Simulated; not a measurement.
# SiGeH6 (singlet): wB97M-V, B2PLYP, RKS PBE0 over a scan of the distance Ge1–H5 along a hydrogen transfer, cc-pVDZ, part 2 of 3

Gaussian basis; cc-pVDZ, all electrons in the functionals, frozen cores in the correlation of double hybrids and RPA. The steps go on from the part before.

**12. B2PLYP, 1.534 Å**

File in.yaml:

```yaml
crystal:
  periodic: [false, false, false]
  atoms:
    - {symbol: Ge, position_ang: [-0.957960, 0.016507, 0.000000]}
    - {symbol: H, position_ang: [-1.469410, 1.463106, 0.000001]}
    - {symbol: H, position_ang: [-1.469410, -0.706793, 1.252791]}
    - {symbol: H, position_ang: [-1.469410, -0.706793, -1.252792]}
    - {symbol: H, position_ang: [0.576390, 0.016507, 0.000000]}
    - {symbol: Si, position_ang: [2.399040, 0.016507, 0.000000]}
    - {symbol: H, position_ang: [3.011220, -0.857778, 1.090012]}
    - {symbol: H, position_ang: [3.011220, -0.857777, -1.090013]}
basis:
  gaussian: {orbitals: cc-pVDZ}
magnetization: {spin_polarized: true, initial_magnetization: 0}
hamiltonian: {xc: {name: B2PLYP}}
correlation: {electrons: outside_noble_gas}
```

Started as:

```sh
dft run in.yaml --threads 1 --pin off --events-out ev --progress --plain --max-ram 2393MiB
```

Standard output, shortened:

```text
Functional definition: B2PLYP
  name "B2PLYP"
  cite "Grimme, J. Chem. Phys. 124, 034108 (2006) doi:10.1063/1.2148954"
  cite "Becke, Phys. Rev. A 38, 3098 (1988) doi:10.1103/PhysRevA.38.3098"
  cite "Lee, Yang & Parr, Phys. Rev. B 37, 785 (1988) doi:10.1103/PhysRevB.37.785"
[...]
767 factors; integrals over basis functions are off by at most 1.3e-3 eV
[...]
mean field -64472.32588315 eV, -2369.3142752937 hartree, gradient 4.2e-6 eV, S^2 0.000000; 2 other end points of the search recorded, 0 dependent functions left out
19 core orbitals not correlated: weight in the atoms' cores, before any rotation towards them, 0.999 or more for the frozen orbitals, at most 0.001 for the correlated occupied ones
reference -64472.32605837 eV, -2369.3142817329 hartree; 7, 7 occupied and 49, 49 virtual orbitals, 767 factors
second order -7.26383267 eV of doubles, -0.00000000 eV of singles
Total energy: -64474.28729319 eV, -2369.3863557832 hartree
```

It took 5.5 s on 1 thread of AMD EPYC 7R43, shared host.

From the report: ⟨S²⟩ of the determinant 0.000 (pure singlet: 0.00).

**13. B2PLYP, 1.589 Å**

File in.yaml:

```yaml
crystal:
  periodic: [false, false, false]
  atoms:
    - {symbol: Ge, position_ang: [-0.958476, 0.016507, 0.000000]}
    - {symbol: H, position_ang: [-1.469926, 1.463106, 0.000001]}
    - {symbol: H, position_ang: [-1.469926, -0.706793, 1.252791]}
    - {symbol: H, position_ang: [-1.469926, -0.706793, -1.252792]}
    - {symbol: H, position_ang: [0.630524, 0.016507, 0.000000]}
    - {symbol: Si, position_ang: [2.398524, 0.016507, 0.000000]}
    - {symbol: H, position_ang: [3.010704, -0.857778, 1.090012]}
    - {symbol: H, position_ang: [3.010704, -0.857777, -1.090013]}
basis:
  gaussian: {orbitals: cc-pVDZ}
magnetization: {spin_polarized: true, initial_magnetization: 0}
hamiltonian: {xc: {name: B2PLYP}}
correlation: {electrons: outside_noble_gas}
```

The command is unchanged.

Standard output, shortened:

```text
Functional definition: B2PLYP
  name "B2PLYP"
  cite "Grimme, J. Chem. Phys. 124, 034108 (2006) doi:10.1063/1.2148954"
  cite "Becke, Phys. Rev. A 38, 3098 (1988) doi:10.1103/PhysRevA.38.3098"
  cite "Lee, Yang & Parr, Phys. Rev. B 37, 785 (1988) doi:10.1103/PhysRevB.37.785"
[...]
767 factors; integrals over basis functions are off by at most 1.3e-3 eV
[...]
mean field -64472.31514565 eV, -2369.3138806978 hartree, gradient 4.7e-6 eV, S^2 0.000000; 2 other end points of the search recorded, 0 dependent functions left out
19 core orbitals not correlated: weight in the atoms' cores, before any rotation towards them, 0.999 or more for the frozen orbitals, at most 0.001 for the correlated occupied ones
reference -64472.31532068 eV, -2369.3138871301 hartree; 7, 7 occupied and 49, 49 virtual orbitals, 767 factors
second order -7.31912362 eV of doubles, -0.00000000 eV of singles
Total energy: -64474.29148406 eV, -2369.3865097947 hartree
```

It took 6.5 s on 1 thread of AMD EPYC 7R43, shared host.

From the report: ⟨S²⟩ of the determinant 0.000 (pure singlet: 0.00).

From 1.534 Å: -0.4 kJ/mol.

**14. B2PLYP, 1.644 Å**

File in.yaml:

```yaml
crystal:
  periodic: [false, false, false]
  atoms:
    - {symbol: Ge, position_ang: [-0.958995, 0.016507, 0.000000]}
    - {symbol: H, position_ang: [-1.470445, 1.463106, 0.000001]}
    - {symbol: H, position_ang: [-1.470445, -0.706793, 1.252791]}
    - {symbol: H, position_ang: [-1.470445, -0.706793, -1.252792]}
    - {symbol: H, position_ang: [0.685005, 0.016507, 0.000000]}
    - {symbol: Si, position_ang: [2.398005, 0.016507, 0.000000]}
    - {symbol: H, position_ang: [3.010185, -0.857778, 1.090012]}
    - {symbol: H, position_ang: [3.010185, -0.857777, -1.090013]}
basis:
  gaussian: {orbitals: cc-pVDZ}
magnetization: {spin_polarized: true, initial_magnetization: 0}
hamiltonian: {xc: {name: B2PLYP}}
correlation: {electrons: outside_noble_gas}
```

The command is unchanged.

Standard output, shortened:

```text
Functional definition: B2PLYP
  name "B2PLYP"
  cite "Grimme, J. Chem. Phys. 124, 034108 (2006) doi:10.1063/1.2148954"
  cite "Becke, Phys. Rev. A 38, 3098 (1988) doi:10.1103/PhysRevA.38.3098"
  cite "Lee, Yang & Parr, Phys. Rev. B 37, 785 (1988) doi:10.1103/PhysRevB.37.785"
[...]
767 factors; integrals over basis functions are off by at most 1.3e-3 eV
[...]
mean field -64472.26553418 eV, -2369.3120575099 hartree, gradient 5.3e-6 eV, S^2 0.000000; 2 other end points of the search recorded, 0 dependent functions left out
19 core orbitals not correlated: weight in the atoms' cores, before any rotation towards them, 0.999 or more for the frozen orbitals, at most 0.001 for the correlated occupied ones
reference -64472.26570907 eV, -2369.3120639370 hartree; 7, 7 occupied and 49, 49 virtual orbitals, 767 factors
second order -7.38186101 eV of doubles, -0.00000000 eV of singles
Total energy: -64474.25881154 eV, -2369.3853091019 hartree
```

Wall time 7.5 s (1 thread of AMD EPYC 7R43, shared host).

From the report: ⟨S²⟩ of the determinant 0.000 (pure singlet: 0.00).

From 1.534 Å: +2.7 kJ/mol.

**15. B2PLYP, 1.698 Å**

File in.yaml:

```yaml
crystal:
  periodic: [false, false, false]
  atoms:
    - {symbol: Ge, position_ang: [-0.959505, 0.016507, 0.000000]}
    - {symbol: H, position_ang: [-1.470955, 1.463106, 0.000001]}
    - {symbol: H, position_ang: [-1.470955, -0.706793, 1.252791]}
    - {symbol: H, position_ang: [-1.470955, -0.706793, -1.252792]}
    - {symbol: H, position_ang: [0.738495, 0.016507, 0.000000]}
    - {symbol: Si, position_ang: [2.397495, 0.016507, 0.000000]}
    - {symbol: H, position_ang: [3.009675, -0.857778, 1.090012]}
    - {symbol: H, position_ang: [3.009675, -0.857777, -1.090013]}
basis:
  gaussian: {orbitals: cc-pVDZ}
magnetization: {spin_polarized: true, initial_magnetization: 0}
hamiltonian: {xc: {name: B2PLYP}}
correlation: {electrons: outside_noble_gas}
```

Same command.

Standard output, shortened:

```text
Functional definition: B2PLYP
  name "B2PLYP"
  cite "Grimme, J. Chem. Phys. 124, 034108 (2006) doi:10.1063/1.2148954"
  cite "Becke, Phys. Rev. A 38, 3098 (1988) doi:10.1103/PhysRevA.38.3098"
  cite "Lee, Yang & Parr, Phys. Rev. B 37, 785 (1988) doi:10.1103/PhysRevB.37.785"
[...]
767 factors; integrals over basis functions are off by at most 1.2e-3 eV
[...]
mean field -64472.18547337 eV, -2369.3091153295 hartree, gradient 4.4e-6 eV, S^2 0.027640; 3 other end points of the search recorded, 0 dependent functions left out
19 core orbitals not correlated: weight in the atoms' cores, before any rotation towards them, 0.999 or more for the frozen orbitals, at most 0.001 for the correlated occupied ones
reference -64472.18564827 eV, -2369.3091217570 hartree; 7, 7 occupied and 49, 49 virtual orbitals, 767 factors
second order -7.42474734 eV of doubles, -0.00000000 eV of singles
Total energy: -64474.19033005 eV, -2369.3827924536 hartree
```

Wall time 13 s (1 thread of AMD EPYC 7R43, shared host).

From the report: ⟨S²⟩ of the determinant 0.028 (pure singlet: 0.00).

From 1.534 Å: +9.4 kJ/mol.

**16. B2PLYP, 1.753 Å**

File in.yaml:

```yaml
crystal:
  periodic: [false, false, false]
  atoms:
    - {symbol: Ge, position_ang: [-0.960024, 0.016507, 0.000000]}
    - {symbol: H, position_ang: [-1.471474, 1.463106, 0.000001]}
    - {symbol: H, position_ang: [-1.471474, -0.706793, 1.252791]}
    - {symbol: H, position_ang: [-1.471474, -0.706793, -1.252792]}
    - {symbol: H, position_ang: [0.792976, 0.016507, 0.000000]}
    - {symbol: Si, position_ang: [2.396976, 0.016507, 0.000000]}
    - {symbol: H, position_ang: [3.009156, -0.857778, 1.090012]}
    - {symbol: H, position_ang: [3.009156, -0.857777, -1.090013]}
basis:
  gaussian: {orbitals: cc-pVDZ}
magnetization: {spin_polarized: true, initial_magnetization: 0}
hamiltonian: {xc: {name: B2PLYP}}
correlation: {electrons: outside_noble_gas}
```

The command is unchanged.

Standard output, shortened:

```text
Functional definition: B2PLYP
  name "B2PLYP"
  cite "Grimme, J. Chem. Phys. 124, 034108 (2006) doi:10.1063/1.2148954"
  cite "Becke, Phys. Rev. A 38, 3098 (1988) doi:10.1103/PhysRevA.38.3098"
  cite "Lee, Yang & Parr, Phys. Rev. B 37, 785 (1988) doi:10.1103/PhysRevB.37.785"
[...]
767 factors; integrals over basis functions are off by at most 1.2e-3 eV
[...]
mean field -64472.08433640 eV, -2369.3053986143 hartree, gradient 7.3e-6 eV, S^2 0.169048; 3 other end points of the search recorded, 0 dependent functions left out
19 core orbitals not correlated: weight in the atoms' cores, before any rotation towards them, 0.999 or more for the frozen orbitals, at most 0.001 for the correlated occupied ones
reference -64472.08451158 eV, -2369.3054050520 hartree; 7, 7 occupied and 49, 49 virtual orbitals, 767 factors
second order -7.35972864 eV of doubles, -0.00000000 eV of singles
Total energy: -64474.07163831 eV, -2369.3784306125 hartree
```

Run time: 9.5 s. Hardware: 1 thread of AMD EPYC 7R43, shared host.

From the report: ⟨S²⟩ of the determinant 0.169 (pure singlet: 0.00).

From 1.534 Å: +20.8 kJ/mol.

**17. B2PLYP, 1.808 Å**

File in.yaml:

```yaml
crystal:
  periodic: [false, false, false]
  atoms:
    - {symbol: Ge, position_ang: [-0.960543, 0.016507, 0.000000]}
    - {symbol: H, position_ang: [-1.471993, 1.463106, 0.000001]}
    - {symbol: H, position_ang: [-1.471993, -0.706793, 1.252791]}
    - {symbol: H, position_ang: [-1.471993, -0.706793, -1.252792]}
    - {symbol: H, position_ang: [0.847457, 0.016507, 0.000000]}
    - {symbol: Si, position_ang: [2.396457, 0.016507, 0.000000]}
    - {symbol: H, position_ang: [3.008637, -0.857778, 1.090012]}
    - {symbol: H, position_ang: [3.008637, -0.857777, -1.090013]}
basis:
  gaussian: {orbitals: cc-pVDZ}
magnetization: {spin_polarized: true, initial_magnetization: 0}
hamiltonian: {xc: {name: B2PLYP}}
correlation: {electrons: outside_noble_gas}
```

Launched as before.

Standard output, shortened:

```text
Functional definition: B2PLYP
  name "B2PLYP"
  cite "Grimme, J. Chem. Phys. 124, 034108 (2006) doi:10.1063/1.2148954"
  cite "Becke, Phys. Rev. A 38, 3098 (1988) doi:10.1103/PhysRevA.38.3098"
  cite "Lee, Yang & Parr, Phys. Rev. B 37, 785 (1988) doi:10.1103/PhysRevB.37.785"
[...]
767 factors; integrals over basis functions are off by at most 1.2e-3 eV
[...]
mean field -64471.97291154 eV, -2369.3013038264 hartree, gradient 4.0e-6 eV, S^2 0.317016; 4 other end points of the search recorded, 0 dependent functions left out
19 core orbitals not correlated: weight in the atoms' cores, before any rotation towards them, 0.999 or more for the frozen orbitals, at most 0.001 for the correlated occupied ones
reference -64471.97308707 eV, -2369.3013102767 hartree; 7, 7 occupied and 49, 49 virtual orbitals, 767 factors
second order -7.27241503 eV of doubles, -0.00000000 eV of singles
Total energy: -64473.93663912 eV, -2369.3734694839 hartree
```

It took 12 s on 1 thread of AMD EPYC 7R43, shared host.

From the report: ⟨S²⟩ of the determinant 0.317 (pure singlet: 0.00).

From 1.534 Å: +33.8 kJ/mol.

**18. B2PLYP, 1.862 Å**

File in.yaml:

```yaml
crystal:
  periodic: [false, false, false]
  atoms:
    - {symbol: Ge, position_ang: [-0.961053, 0.016507, 0.000000]}
    - {symbol: H, position_ang: [-1.472503, 1.463106, 0.000001]}
    - {symbol: H, position_ang: [-1.472503, -0.706793, 1.252791]}
    - {symbol: H, position_ang: [-1.472503, -0.706793, -1.252792]}
    - {symbol: H, position_ang: [0.900947, 0.016507, 0.000000]}
    - {symbol: Si, position_ang: [2.395947, 0.016507, 0.000000]}
    - {symbol: H, position_ang: [3.008127, -0.857778, 1.090012]}
    - {symbol: H, position_ang: [3.008127, -0.857777, -1.090013]}
basis:
  gaussian: {orbitals: cc-pVDZ}
magnetization: {spin_polarized: true, initial_magnetization: 0}
hamiltonian: {xc: {name: B2PLYP}}
correlation: {electrons: outside_noble_gas}
```

Same command.

Standard output, shortened:

```text
Functional definition: B2PLYP
  name "B2PLYP"
  cite "Grimme, J. Chem. Phys. 124, 034108 (2006) doi:10.1063/1.2148954"
  cite "Becke, Phys. Rev. A 38, 3098 (1988) doi:10.1103/PhysRevA.38.3098"
  cite "Lee, Yang & Parr, Phys. Rev. B 37, 785 (1988) doi:10.1103/PhysRevB.37.785"
[...]
766 factors; integrals over basis functions are off by at most 1.2e-3 eV
[...]
mean field -64471.85397325 eV, -2369.2969329249 hartree, gradient 6.0e-6 eV, S^2 0.453791; 4 other end points of the search recorded, 0 dependent functions left out
19 core orbitals not correlated: weight in the atoms' cores, before any rotation towards them, 0.999 or more for the frozen orbitals, at most 0.001 for the correlated occupied ones
reference -64471.85414928 eV, -2369.2969393937 hartree; 7, 7 occupied and 49, 49 virtual orbitals, 766 factors
second order -7.17265240 eV of doubles, -0.00000000 eV of singles
Total energy: -64473.79076543 eV, -2369.3681087244 hartree
```

Wall time 12 s (1 thread of AMD EPYC 7R43, shared host).

From the report: ⟨S²⟩ of the determinant 0.454 (pure singlet: 0.00).

From 1.534 Å: +47.9 kJ/mol.

**19. B2PLYP, 1.917 Å**

File in.yaml:

```yaml
crystal:
  periodic: [false, false, false]
  atoms:
    - {symbol: Ge, position_ang: [-0.961572, 0.016507, 0.000000]}
    - {symbol: H, position_ang: [-1.473022, 1.463106, 0.000001]}
    - {symbol: H, position_ang: [-1.473022, -0.706793, 1.252791]}
    - {symbol: H, position_ang: [-1.473022, -0.706793, -1.252792]}
    - {symbol: H, position_ang: [0.955428, 0.016507, 0.000000]}
    - {symbol: Si, position_ang: [2.395428, 0.016507, 0.000000]}
    - {symbol: H, position_ang: [3.007608, -0.857778, 1.090012]}
    - {symbol: H, position_ang: [3.007608, -0.857777, -1.090013]}
basis:
  gaussian: {orbitals: cc-pVDZ}
magnetization: {spin_polarized: true, initial_magnetization: 0}
hamiltonian: {xc: {name: B2PLYP}}
correlation: {electrons: outside_noble_gas}
```

Launched as before.

Standard output, shortened:

```text
Functional definition: B2PLYP
  name "B2PLYP"
  cite "Grimme, J. Chem. Phys. 124, 034108 (2006) doi:10.1063/1.2148954"
  cite "Becke, Phys. Rev. A 38, 3098 (1988) doi:10.1103/PhysRevA.38.3098"
  cite "Lee, Yang & Parr, Phys. Rev. B 37, 785 (1988) doi:10.1103/PhysRevB.37.785"
[...]
766 factors; integrals over basis functions are off by at most 1.3e-3 eV
[...]
mean field -64471.71556656 eV, -2369.2918465727 hartree, gradient 1.5e-6 eV, S^2 0.574541; 5 other end points of the search recorded, 0 dependent functions left out
19 core orbitals not correlated: weight in the atoms' cores, before any rotation towards them, 0.999 or more for the frozen orbitals, at most 0.001 for the correlated occupied ones
reference -64471.71574309 eV, -2369.2918530601 hartree; 7, 7 occupied and 49, 49 virtual orbitals, 766 factors
second order -7.06610151 eV of doubles, -0.00000000 eV of singles
Total energy: -64473.62359050 eV, -2369.3619651591 hartree
```

Wall time 14 s (1 thread of AMD EPYC 7R43, shared host).

From the report: ⟨S²⟩ of the determinant 0.575 (pure singlet: 0.00). The determinant is far from a pure spin state, so its energy mixes those of several spin states (harmless only where they are near-degenerate, as at dissociation).

From 1.534 Å: +64.0 kJ/mol.

**20. RKS PBE0, 1.427 Å**

File in.yaml:

```yaml
crystal:
  periodic: [false, false, false]
  atoms:
    - {symbol: Ge, position_ang: [-0.956947, 0.016507, 0.000000]}
    - {symbol: H, position_ang: [-1.468397, 1.463106, 0.000001]}
    - {symbol: H, position_ang: [-1.468396, -0.706793, 1.252791]}
    - {symbol: H, position_ang: [-1.468397, -0.706793, -1.252792]}
    - {symbol: H, position_ang: [0.470053, 0.016507, 0.000000]}
    - {symbol: Si, position_ang: [2.400053, 0.016507, 0.000000]}
    - {symbol: H, position_ang: [3.012234, -0.857778, 1.090012]}
    - {symbol: H, position_ang: [3.012233, -0.857777, -1.090013]}
basis:
  gaussian: {orbitals: cc-pVDZ}
hamiltonian: {xc: {name: PBE0}}
```

Same command.

Standard output, shortened:

```text
Functional definition: PBE0
  name "PBE0"
  cite "Adamo & Barone, J. Chem. Phys. 110, 6158 (1999) doi:10.1063/1.478522"
  cite "Perdew, Burke & Ernzerhof, Phys. Rev. Lett. 77, 3865 (1996) doi:10.1103/PhysRevLett.77.3865"
  parent pbe
[...]
768 factors; integrals over basis functions are off by at most 1.3e-3 eV
[...]
mean field -64478.74386641 eV, -2369.5501318282 hartree, gradient 4.1e-5 eV, S^2 0.000000; 0 other end points of the search recorded, 0 dependent functions left out
reference -64478.74389628 eV, -2369.5501329261 hartree; 26, 26 occupied and 49, 49 virtual orbitals, 768 factors
Total energy: -64478.74389628 eV, -2369.5501329261 hartree
```

Wall time 2.5 s (1 thread of AMD EPYC 7R43, shared host).

**21. RKS PBE0, 1.534 Å**

File in.yaml:

```yaml
crystal:
  periodic: [false, false, false]
  atoms:
    - {symbol: Ge, position_ang: [-0.957960, 0.016507, 0.000000]}
    - {symbol: H, position_ang: [-1.469410, 1.463106, 0.000001]}
    - {symbol: H, position_ang: [-1.469410, -0.706793, 1.252791]}
    - {symbol: H, position_ang: [-1.469410, -0.706793, -1.252792]}
    - {symbol: H, position_ang: [0.576390, 0.016507, 0.000000]}
    - {symbol: Si, position_ang: [2.399040, 0.016507, 0.000000]}
    - {symbol: H, position_ang: [3.011220, -0.857778, 1.090012]}
    - {symbol: H, position_ang: [3.011220, -0.857777, -1.090013]}
basis:
  gaussian: {orbitals: cc-pVDZ}
hamiltonian: {xc: {name: PBE0}}
```

Same command.

Standard output, shortened:

```text
Functional definition: PBE0
  name "PBE0"
  cite "Adamo & Barone, J. Chem. Phys. 110, 6158 (1999) doi:10.1063/1.478522"
  cite "Perdew, Burke & Ernzerhof, Phys. Rev. Lett. 77, 3865 (1996) doi:10.1103/PhysRevLett.77.3865"
  parent pbe
[...]
767 factors; integrals over basis functions are off by at most 1.3e-3 eV
[...]
mean field -64478.92111078 eV, -2369.5566454387 hartree, gradient 1.4e-5 eV, S^2 0.000000; 0 other end points of the search recorded, 0 dependent functions left out
reference -64478.92114056 eV, -2369.5566465332 hartree; 26, 26 occupied and 49, 49 virtual orbitals, 767 factors
Total energy: -64478.92114056 eV, -2369.5566465332 hartree
```

Run time: 2.1 s. Hardware: 1 thread of AMD EPYC 7R43, shared host.

**22. RKS PBE0, 1.589 Å**

File in.yaml:

```yaml
crystal:
  periodic: [false, false, false]
  atoms:
    - {symbol: Ge, position_ang: [-0.958476, 0.016507, 0.000000]}
    - {symbol: H, position_ang: [-1.469926, 1.463106, 0.000001]}
    - {symbol: H, position_ang: [-1.469926, -0.706793, 1.252791]}
    - {symbol: H, position_ang: [-1.469926, -0.706793, -1.252792]}
    - {symbol: H, position_ang: [0.630524, 0.016507, 0.000000]}
    - {symbol: Si, position_ang: [2.398524, 0.016507, 0.000000]}
    - {symbol: H, position_ang: [3.010704, -0.857778, 1.090012]}
    - {symbol: H, position_ang: [3.010704, -0.857777, -1.090013]}
basis:
  gaussian: {orbitals: cc-pVDZ}
hamiltonian: {xc: {name: PBE0}}
```

Same command.

Standard output, shortened:

```text
Functional definition: PBE0
  name "PBE0"
  cite "Adamo & Barone, J. Chem. Phys. 110, 6158 (1999) doi:10.1063/1.478522"
  cite "Perdew, Burke & Ernzerhof, Phys. Rev. Lett. 77, 3865 (1996) doi:10.1103/PhysRevLett.77.3865"
  parent pbe
[...]
767 factors; integrals over basis functions are off by at most 1.3e-3 eV
[...]
mean field -64478.93575371 eV, -2369.5571835563 hartree, gradient 1.4e-5 eV, S^2 0.000000; 0 other end points of the search recorded, 0 dependent functions left out
reference -64478.93578345 eV, -2369.5571846494 hartree; 26, 26 occupied and 49, 49 virtual orbitals, 767 factors
Total energy: -64478.93578345 eV, -2369.5571846494 hartree
```

Run time: 2.3 s. Hardware: 1 thread of AMD EPYC 7R43, shared host.

From 1.534 Å: -1.4 kJ/mol.

**23. RKS PBE0, 1.644 Å**

File in.yaml:

```yaml
crystal:
  periodic: [false, false, false]
  atoms:
    - {symbol: Ge, position_ang: [-0.958995, 0.016507, 0.000000]}
    - {symbol: H, position_ang: [-1.470445, 1.463106, 0.000001]}
    - {symbol: H, position_ang: [-1.470445, -0.706793, 1.252791]}
    - {symbol: H, position_ang: [-1.470445, -0.706793, -1.252792]}
    - {symbol: H, position_ang: [0.685005, 0.016507, 0.000000]}
    - {symbol: Si, position_ang: [2.398005, 0.016507, 0.000000]}
    - {symbol: H, position_ang: [3.010185, -0.857778, 1.090012]}
    - {symbol: H, position_ang: [3.010185, -0.857777, -1.090013]}
basis:
  gaussian: {orbitals: cc-pVDZ}
hamiltonian: {xc: {name: PBE0}}
```

Same command.

Standard output, shortened:

```text
Functional definition: PBE0
  name "PBE0"
  cite "Adamo & Barone, J. Chem. Phys. 110, 6158 (1999) doi:10.1063/1.478522"
  cite "Perdew, Burke & Ernzerhof, Phys. Rev. Lett. 77, 3865 (1996) doi:10.1103/PhysRevLett.77.3865"
  parent pbe
[...]
767 factors; integrals over basis functions are off by at most 1.3e-3 eV
[...]
mean field -64478.91216649 eV, -2369.5563167423 hartree, gradient 1.3e-5 eV, S^2 0.000000; 0 other end points of the search recorded, 0 dependent functions left out
reference -64478.91219621 eV, -2369.5563178342 hartree; 26, 26 occupied and 49, 49 virtual orbitals, 767 factors
Total energy: -64478.91219621 eV, -2369.5563178342 hartree
```

It took 2.4 s on 1 thread of AMD EPYC 7R43, shared host.

From 1.534 Å: +0.9 kJ/mol.

(Continued in part 3 of 3.)
